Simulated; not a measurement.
# Ca²⁺ in [Ar]: an all-electron calculation

Aim: the levels, the sizes of the orbitals and the parts of the energy of the calcium ion Ca2+.

Program: a radial shooting solver on a logarithmic mesh, Libxc functionals. Level of theory: Dirac Kohn-Sham, revPBE, spin-unpolarised, spherical densities, finite nucleus. These are calculated values, not measurements, unless marked.

## (1) The atom as given

```
element            : calcium (Z = 20)
charge             : +2
electrons          : 18
configuration      : [Ar]
nuclear rms radius : 3.4776 fm
```

Outer shells as boxes (Hund's rule):

Ca²⁺
```
[Ne] core
3s [↑↓]
3p [↑↓][↑↓][↑↓]
```

## (2) The run

The run's settings:

```text
Z 20
configuration [Ar]
relativity Dirac
functional pbe_r,pbe
spin unpolarised
j_filling energy
nucleus finite rms 3.4776 fm
c 137.035999084
```

Launch:

```bash
> python run_ks.py task.json out
```

All runs below come from this command, one after another.

What does the calculation give?

**Answer**, as computed:

| quantity | value |
| --- | --- |
| total energy | -679.78874 hartree |
| exchange-correlation share of it | 5.27 % |
| −T/E | 1.0079 |
| highest occupied level | 3p3/2, -42.900 eV |
| most extended occupied level | 3p3/2, <r> = 1.26 bohr |
| radius at density 0.001 e/bohr³ | 2.99 bohr |
| maxima of the radial density | 3 |
| ionisation energy, NIST | 50.913 (exp.) eV |

**Reading.** The radial density shows 3 maxima for 3 occupied principal shells. Relativity lifts −T/E to 1.008. Minus the highest eigenvalue, 42.900 eV, is 84 % of the tabulated ionisation energy (50.913 eV); the potential of a semilocal functional falls off too fast, so its top eigenvalue is too shallow. 

**Sources of the measured values.**

From NIST: ionisation energy of Ca²⁺ 50.9132 eV.

The run behind this took 0.06 s (wall time) on one thread of Arm Neoverse V2. The host was shared with other jobs, which can slow a run.
